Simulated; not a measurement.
The system is TaNbW.

```
CELL_PARAMETERS angstrom
0.00000 2.33712 6.88074
1.61582 0.00000 6.88074
1.61582 2.33712 0.00000
ATOMIC_POSITIONS crystal
W 0.33239 0.33239 0.66761
Ta 0.67106 0.67106 0.32894
Nb 0.99656 0.99656 0.00344
```

The cell comes from a database or a generator and needn't be the stable form of this composition.

| Property | Result |
| --- | --- |
| Program | unnamed code |
| Task | single point |
| Functional | PBEsol |
| Potentials or basis | built-in PAW |
| Cutoff | 420 eV (not typed: the program's choice for these potentials) |
| k mesh | 10 × 10 × 10 |
| Occupations | fermi-dirac, width 0.05 eV |
| Spin | no spin polarisation |

On this cell: pressure -5.8 GPa; largest force 0.143 eV/Å; band gap on the k mesh none (metal or under the smearing width).

The same run follows on a disturbed copy (atoms moved at random, drawn with an rms of 0.05 Å):

```
W Ta Nb
1.0
     0.00000    2.33712    6.88074
     1.61582    0.00000    6.88074
     1.61582    2.33712    0.00000
W Ta Nb
1 1 1
Direct
  0.31155 0.35004 0.69143
  0.67923 0.65549 0.31879
  0.00443 0.98736 0.99948
```

Problem. What changes?

Solution. The energy (extrapolated to zero smearing) moves by +10.3 meV/atom; pressure -6.0 GPa; largest force 0.541 eV/Å; band gap on the k mesh none (metal or under the smearing width).

Forces in eV/Å, atoms in the order of the input:
```
W   -0.535 -0.027  0.073
Ta   0.360  0.059  0.153
Nb   0.175 -0.032 -0.226
```

Stress tensor (GPa, compression positive):
```
-5.02 -0.04 -0.41
-0.04 -7.07 -0.07
-0.41 -0.07 -5.97
```

Caveats: the PAW data sets come from PBE, with cores solved anew for the run's functional, which leaves a small shift of forces and pressure.

Run times: of two timed runs behind this (PBEsol single point; inputs of 3 atoms), the shorter took 24 s of wall time and the longer 78 s, on one thread of Intel Xeon at 2.3 GHz. Launch command: `dft run input.yaml --threads 1 --pin off --max-ram 3584MiB --backend cpu --events-out ev --progress --plain --runs-dir out`. The hosts were shared, so the times are rough. The program was a development build.
